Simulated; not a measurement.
# Cu2Te: a trial structure relaxed, part 3 of 3

Where does Cu2Te go from the start given, structure listed in a database for this formula (P6/mmm, No. 191)?

DFT PBE, scalar-relativistic, plane waves, PAW.

### 4 Relaxation repeated

Contents of input.yaml:

```yaml
crystal:
  lattice:
    - [4.308199847, 0.0, 0.0]
    - [-2.1540999235, 3.7310105121, 0.0]
    - [0.0, 0.0, 9.0434820212]
  atoms:
    - { symbol: Cu, position: [0.6666666667, 0.3333333333, 0.143779031] }
    - { symbol: Cu, position: [0.3333333333, 0.6666666667, 0.143779031] }
    - { symbol: Cu, position: [0.3333333333, 0.6666666667, 0.856220969] }
    - { symbol: Cu, position: [0.6666666667, 0.3333333333, 0.856220969] }
    - { symbol: Te, position: [0.0, 0.0, 0.2523032424] }
    - { symbol: Te, position: [0.0, 0.0, 0.7476967576] }
basis:
  ecutwfc: 420
kpoints:
  mp_grid: { grid: [12, 12, 4] }
hamiltonian:
  xc: pbe
scf:
  occupations: { method: gaussian, width: 0.1 }
output:
  forces: true
  stress: true
  eigenvalues: true
relax:
  adjacent_minimum: "off"
  f_tol: 0.01
  max_steps: 80
  cell: { stress_tol: 0.05 }
```

Run with:

```sh
$ dft run input.yaml --threads 1 --pin off --max-ram 2560MiB --backend cpu --events-out ev --progress --plain --runs-dir out
```

The program printed:

```text
Warning: RAYON_NUM_THREADS=1 ignored (pool sized by the plan → 1); use --threads N
Engine: dft, x86_64-unknown-linux-gnu
Pseudopotentials: kind: paw
Pseudopotential: Cu, paw, valence charge 19, recommended cutoff 420 eV (normal), Cu.paw
Pseudopotential: Te, paw, valence charge 16, recommended cutoff 420 eV (normal), Te.paw
Functional definition: PBE
  parameter kappa = 0.804
  parameter beta = 0.06672455060314922
  exchange = pbe_x(kappa = kappa, mu = beta*pi^2/3)
  correlation = pbe_c(beta = beta)
Crystal: 6 atoms, lattice volume = 145.364 Å³
Basis set: ecut = 420 eV, 2821 PW (Γ), exchange–correlation on 60×60×128 points (8 copies of the dense FFT grid, shifted against one another)
Bands: 65, of which v1, the nominal top of the filled ones, is band 54 counted from 1 (53 counted from 0)
Symmetry: 24 space group operations
Space group: P6/mmm (ITA 191), of the structure as read, at distance tolerance 5.3e-5 Å
k-points: 57 of 576
Non-local potential: Cu, projectors of the file, l = 0: 3, l = 1: 2, l = 2: 3, l = 3: 1
Non-local potential: Te, projectors of the file, l = 0: 2, l = 1: 2, l = 2: 2, l = 3: 2
PAW form: soft (Blöchl's): semilocal exchange-correlation on the pseudo side does not see the compensation charge
PAW one-centre angular grid: Cu, 590 points (default); XC on 64 Gauss nodes
PAW one-centre angular grid: Te, 590 points (default); XC on 64 Gauss nodes
Initial density: superposition of atomic densities (neutral atoms: chi_scale 0, normalization atom), corrected by the library's trained network
Initial wavefunctions: pseudopotential atomic-orbital guess
Functional: x = pbe(κ = 0.804, μ = 0.2195149727645171), c = pbe(β = 0.06672455060314922)
SCF iter   1: F=—  HF=-40460.063039 eV  |F-HF|=—  |Δ(HF+E_count)|=         —  Δρ=7.04e-3  dr2=5.30e-2  ethr=1.77e-3  ⟨swp⟩=6.3  Hψ=14297  notcnv=0  defer=88
preconditioner: auto → LDOS  [metal: Δε(μ)=0.033 eV  Ē_g=8.300 eV  σ=0.100 eV  W_gap=0.18  n_scr=36 (ndim 8)  ℏωp=23.0 eV  f_vac=0.239  D(μ)=2.14/eV (n_scr^D=4)  β→1.0]
SCF iter   2: F=—  HF=-40460.083037 eV  |F-HF|=—  |Δ(HF+E_count)|=   2.00e-2  Δρ=1.26e-2  dr2=1.32e-1  ethr=4.91e-5  ⟨swp⟩=2.0  Hψ=7539  notcnv=0  defer=223
SCF iter   3: F=—  HF=-40460.059595 eV  |F-HF|=—  |Δ(HF+E_count)|=   2.34e-2  Δρ=4.68e-3  dr2=1.85e-2  ethr=4.91e-5  ⟨swp⟩=2.0  Hψ=6964  notcnv=0  defer=223
SCF iter   4: F=—  HF=-40460.055078 eV  |F-HF|=—  |Δ(HF+E_count)|=   4.52e-3  Δρ=9.10e-4  dr2=7.68e-4  ethr=1.72e-5  ⟨swp⟩=2.0  Hψ=5387  notcnv=0  defer=108
SCF iter   5: F=—  HF=-40460.054904 eV  |F-HF|=—  |Δ(HF+E_count)|=   1.74e-4  Δρ=1.02e-4  dr2=1.03e-5  ethr=7.11e-7  ⟨swp⟩=2.0  Hψ=4823  notcnv=0  defer=108
SCF iter   6: F=—  HF=-40460.054831 eV  |F-HF|=—  |Δ(HF+E_count)|=   7.26e-5  Δρ=1.50e-5  dr2=3.05e-7  ethr=9.54e-9  ⟨swp⟩=2.0  Hψ=5415  notcnv=0  defer=108
SCF iter   7: F=—  HF=-40460.054831 eV  |F-HF|=—  |Δ(HF+E_count)|=   2.80e-7  Δρ=7.07e-6  dr2=1.36e-7  ethr=9.26e-11  ⟨swp⟩=11.2  Hψ=18263  notcnv=0
SCF iter   8: F=-40460.054831 eV  HF=-40460.054831 eV  |F-HF|=7.06e-10  |Δ(HF+E_count)|=  5.02e-10  Δρ=1.67e-6  dr2=2.55e-9  ethr=9.26e-11  ⟨swp⟩=4.0  Hψ=11104  notcnv=0
SCF 1 converged in 8 iterations: F = -40460.054831 eV  dr2 = 2.55e-9
relax step   1: F+E_penalty+E_count = -40460.05483149 eV  Δ(F+E_penalty+E_count) = +0.000e0 eV  max|allowed force component| = 3.922e-4 eV/Å  Δτ_max = 0.0000 Å  P = +0.011 GPa  Ω = 145.364 Å³  (8 SCF iters, dr2 threshold 1.00e-7 eV, accepted)
Initial density: handed on by an earlier stage of this run
Initial wavefunctions: pseudopotential atomic-orbital guess (no wavefunctions were taken with the density)
iter 1 solved again at ethr=1.89e-7 eV; its pass at ethr=3.10e-3 eV (dr2=2.04e-4 eV) is discarded
SCF iter   1: F=—  HF=-40460.054900 eV  |F-HF|=—  |Δ(HF+E_count)|=         —  Δρ=1.55e-6  dr2=2.29e-9  ethr=1.89e-7  ⟨swp⟩=3.5  Hψ=24071  notcnv=0
eigensolver tolerance schedule: the retry pair's looser diagonalisation over-reported the residual by 89088.85 of it (diagonalisation noise at an unbounded share of the residual, at the tolerance the schedule requests for it); recorded, not acted on — ethr = c·dr2/N_el stays at c = 1.0e-1
preconditioner: auto → LDOS  [metal: Δε(μ)=0.020 eV  Ē_g=8.246 eV  σ=0.100 eV  W_gap=0.11  n_scr=36 (ndim 8)  ℏωp=23.0 eV  f_vac=0.239  D(μ)=2.26/eV (n_scr^D=4)  β→1.0]
SCF iter   2: F=—  HF=-40460.054831 eV  |F-HF|=—  |Δ(HF+E_count)|=   6.83e-5  Δρ=1.30e-6  dr2=2.03e-9  ethr=2.12e-12  ⟨swp⟩=4.1  Hψ=10997  notcnv=0
SCF iter   3: F=—  HF=-40460.054831 eV  |F-HF|=—  |Δ(HF+E_count)|=  2.91e-10  Δρ=1.28e-6  dr2=1.27e-9  ethr=1.88e-12  ⟨swp⟩=2.0  Hψ=6120  notcnv=0
SCF iter   4: F=—  HF=-40460.054831 eV  |F-HF|=—  |Δ(HF+E_count)|=  1.67e-10  Δρ=2.23e-7  dr2=1.01e-10  ethr=1.17e-12  ⟨swp⟩=2.0  Hψ=5035  notcnv=0
SCF iter   5: F=-40460.054831 eV  HF=-40460.054831 eV  |F-HF|=7.28e-12  |Δ(HF+E_count)|=  7.28e-12  Δρ=1.56e-7  dr2=2.77e-11  ethr=1.00e-12  ⟨swp⟩=6.1  Hψ=14220  notcnv=0
SCF 2 converged in 5 iterations: F = -40460.054831 eV  dr2 = 2.77e-11
relax step   2: F+E_penalty+E_count = -40460.05483149 eV  Δ(F+E_penalty+E_count) = -1.673e-9 eV  max|allowed force component| = 3.962e-4 eV/Å  Δτ_max = 0.0000 Å  P = +0.011 GPa  Ω = 145.364 Å³  stress off target by 3.01e-2 GPa  SCF on the basis re-selected at this cell (its energy is not comparable with the rows above)  (5 SCF iters)
basis re-selected at this cell: Δ(F+E_penalty+E_count) = -1.673e-9 eV, ΔP = +0.000 GPa vs the last step (what re-selecting the basis moved, of the pressure what is left beyond the Pulay correction that the steps carried, after the strain that the cell walked since its last selection, with what the two solves' SCF thresholds leave and, on support functions, any second-order correction that the steps lacked; it is no measure of the basis error at this ecutwfc). This SCF's stress stands 3.01e-2 GPa from its target on what of the cell is left free (relax.cell.stress_tol is 5.00e-2 GPa) and its largest allowed force component is 3.96e-4 eV/Å (relax.f_tol is 1.00e-2 eV/Å): within both
SCF converged after 5 iterations
Free energy (F): -40460.054831 eV
Harris-Foulkes:  -40460.054831 eV  (|F-HF|=7.28e-12)
Internal energy: -40460.043533 eV  (E = F + TS)
E sigma→0 (E₀):  -40460.049182 eV
Entropy (-TS):   -0.011298 eV (-1.883 meV/atom)
Fermi energy:    8.773229 eV
--- Per-component energies (eV) ---
  E_band       = -2582.571095
  E_kinetic    = 1560.795974
  E_local      = -33200.576805  (includes V_loc(G=0)·N_el)
  E_nonlocal   = 959.820152
  E_hartree    = 15682.492281
  E_xc         = -602.389698
  E_vxc        = -664.608350  (∫ρ·V_xc dr)
  E_paw        = -15995.667699  (= ΣΔE_a)
  E_vpaw       = -2602.988358  (= ΣTr[D̂ρ^β])
  E_aug_tail   = 0.000776  (compensation charges beyond the density's cutoff)
  E_ewald      = -8864.518516
  E_smearing   = -0.011298  (= −TS)
  E_closure    = 0.000000  (closes the sum)
  Σ components = -40460.054831   (vs F -40460.054831, Δ=0.00e0)
--- Forces (eV/Å), atoms counted from 1 ---
  atom   1  Cu     0.00000000     0.00000000     0.00022036
  atom   2  Cu    -0.00000000    -0.00000000     0.00022036
  atom   3  Cu    -0.00000000    -0.00000000    -0.00022036
  atom   4  Cu    -0.00000000     0.00000000    -0.00022036
  atom   5  Te    -0.00000000     0.00000000     0.00039619
  atom   6  Te     0.00000000     0.00000000    -0.00039619
  max |Σ_I F_I| component: 9.25e-18 eV/Å
--- Stress (GPa, compression-positive) ---
        0.001765      -0.000000       0.000000
       -0.000000       0.001765       0.000000
        0.000000       0.000000       0.030092
  P = ⅓ Tr σ = 0.0112 GPa (0.112 kbar)
--- Band table (eV; the first three rows and the last of 57) ---
  k-point 0: bands = ["-103.8428", "-103.8410", "-103.8326", "-103.8308", "-61.2792", "-61.2792", "-61.2772", "-61.2772", "-61.2260", "-61.2260", "-61.2243", "-61.2243", "-61.1859", "-61.1752", "-61.1630", "-61.1531", "-28.4393", "-28.4393", "-28.4393", "-28.4393", "-28.3994", "-28.3994", "-28.3993", "-28.3993", "-28.3891", "-28.3885", "-3.6964", "-3.4593", "3.3957", "4.3755", "4.3755", "4.4981", "4.4981", "4.6593", "5.1544", "5.3602", "5.3602", "5.5872", "5.5872", "5.6210", "5.6210", "5.8854", "5.9345", "5.9345", "6.1152", "6.1152", "6.4907", "6.4907", "6.7827", "7.7479", "8.7625", "9.0687", "9.0687", "9.2018", "9.2018", "10.1575", "10.8242", "11.5612", "11.5612", "12.9634", "12.9634", "13.9690", "14.1241", "15.2608", "16.3451"]
  k-point 1: bands = ["-103.8428", "-103.8410", "-103.8326", "-103.8308", "-61.2792", "-61.2792", "-61.2772", "-61.2772", "-61.2260", "-61.2260", "-61.2243", "-61.2243", "-61.1859", "-61.1752", "-61.1630", "-61.1531", "-28.4393", "-28.4393", "-28.4393", "-28.4393", "-28.3994", "-28.3994", "-28.3993", "-28.3993", "-28.3890", "-28.3886", "-3.6783", "-3.4803", "3.4994", "4.3789", "4.3789", "4.4944", "4.4944", "4.5342", "5.1615", "5.3604", "5.3604", "5.5874", "5.5874", "5.6207", "5.6207", "5.8857", "5.9343", "5.9343", "6.1156", "6.1156", "6.4903", "6.4903", "6.7822", "7.5004", "9.0865", "9.0865", "9.1253", "9.1826", "9.1826", "10.0430", "10.9798", "11.5687", "11.5687", "12.9456", "12.9456", "13.9790", "14.2118", "15.2008", "16.3080"]
  k-point 2: bands = ["-103.8428", "-103.8410", "-103.8326", "-103.8308", "-61.2792", "-61.2792", "-61.2772", "-61.2772", "-61.2260", "-61.2260", "-61.2243", "-61.2243", "-61.1859", "-61.1752", "-61.1630", "-61.1531", "-28.4393", "-28.4393", "-28.4393", "-28.4393", "-28.3994", "-28.3994", "-28.3994", "-28.3994", "-28.3888", "-28.3888", "-3.6554", "-3.5061", "3.6364", "4.3759", "4.3825", "4.3825", "4.4905", "4.4905", "5.1671", "5.3606", "5.3606", "5.5876", "5.5876", "5.6204", "5.6204", "5.8860", "5.9342", "5.9342", "6.1161", "6.1161", "6.4899", "6.4899", "6.7818", "7.3352", "9.1199", "9.1199", "9.1477", "9.1477", "9.4746", "9.8552", "11.1670", "11.5765", "11.5765", "12.9279", "12.9279", "13.9894", "14.2527", "15.1455", "16.0861"]
  k-point 56: bands = ["-103.8377", "-103.8377", "-103.8360", "-103.8360", "-61.2846", "-61.2825", "-61.2527", "-61.2527", "-61.2508", "-61.2508", "-61.2207", "-61.2190", "-61.1806", "-61.1806", "-61.1580", "-61.1580", "-28.4385", "-28.4385", "-28.4385", "-28.4385", "-28.3997", "-28.3997", "-28.3997", "-28.3997", "-28.3879", "-28.3878", "-2.7160", "-2.6683", "3.0678", "3.0678", "3.4456", "3.4456", "4.5916", "4.9322", "5.2291", "5.2291", "5.2491", "5.5043", "5.5043", "5.5288", "5.5288", "6.0109", "6.0109", "6.0396", "6.3940", "6.3957", "6.3957", "6.6114", "6.7178", "6.7178", "6.8139", "6.8573", "6.9317", "6.9646", "9.7165", "9.7165", "12.8766", "12.8766", "13.8788", "14.6759", "14.6759", "14.7999", "14.7999", "15.4502", "16.3926"]
--- Relaxed structure (1 steps of the walk, 1 accepted, 1 SCFs on fresh bases) ---
  F+E_penalty+E_count = -40460.05483149 eV   max|allowed force component| = 3.962e-4 eV/Å   (the final SCF, on the basis selected at the relaxed cell)
  cell:  # Å, volume = 145.3644 Å³
    - [4.3081998470102585, 0.0, 0.0]
    - [-2.1540999235051292, 3.731010512091116, 0.0]
    - [0.0, 0.0, 9.0434820212]
  atoms:
    - { symbol: Cu, position: [0.6666666666666666, 0.3333333333333333, 0.14377903100000003] }
    - { symbol: Cu, position: [0.3333333333333333, 0.6666666666666666, 0.14377903100000003] }
    - { symbol: Cu, position: [0.3333333333333333, 0.6666666666666666, 0.8562209690000001] }
    - { symbol: Cu, position: [0.6666666666666666, 0.3333333333333333, 0.8562209690000001] }
    - { symbol: Te, position: [0.0, 0.0, 0.25230324240000007] }
    - { symbol: Te, position: [0.0, 0.0, 0.7476967576000001] }
```

Run time: 1.9 min. Hardware: 1 thread of an x86-64 CPU, shared host; peak memory 0.69 GiB.

Step by step:

```
step  energy from step 1 (eV/cell)  largest force component (eV/Å)  pressure (GPa)  volume (Å³)
   1                        0.0000                          0.0004            0.01       145.36
   2                        0.0000                          0.0004            0.01       145.36
```

Step 1 is the start. Step 2 repeats the geometry before it on a plane-wave basis chosen anew for that cell, so its energy need not be comparable with the rows above.

|  | before | after | change |
| --- | --- | --- | --- |
| a (Å) | 4.308 | 4.308 | 0.0 % |
| b (Å) | 4.308 | 4.308 | 0.0 % |
| c (Å) | 9.043 | 9.043 | 0.0 % |
| volume (Å³/atom) | 24.23 | 24.23 | 0.0 % |
| shortest distance (Å) | 2.487 | 2.487 | 0.0 % |
| space group (0.01 Å) | P6/mmm | P6/mmm | same |

Forces and stress were held to the start's 24 operations: a distortion of lower symmetry was not tested.

### 5 Results

What follows sums up all 3 parts. Changes of volume or cell count from the first structure of part 1.

Formation energies count from the elements, computed with the same settings in runs not shown here.

| quantity | value |
| --- | --- |
| cell | a = 4.308 Å, b = 4.308 Å, c = 9.043 Å, α = 90.00°, β = 90.00°, γ = 120.00° |
| space group | P6/mmm (No. 191) |
| volume | 24.23 Å³/atom |
| gap on the mesh | none (metal) |
| formation energy from the elements | +0.095 eV/atom |

In words: The space group stayed P6/mmm, and from the first guess the volume went from 22.79 to 24.23 Å³/atom. The formation energy of +0.09 eV/atom is positive, so the elements lie lower than this structure; another structure of the compound can lie lower. Spin-orbit coupling is left out for Te. Layers here are held mostly by dispersion, which this level lacks, so their spacing and the stiffness across them are unreliable there.
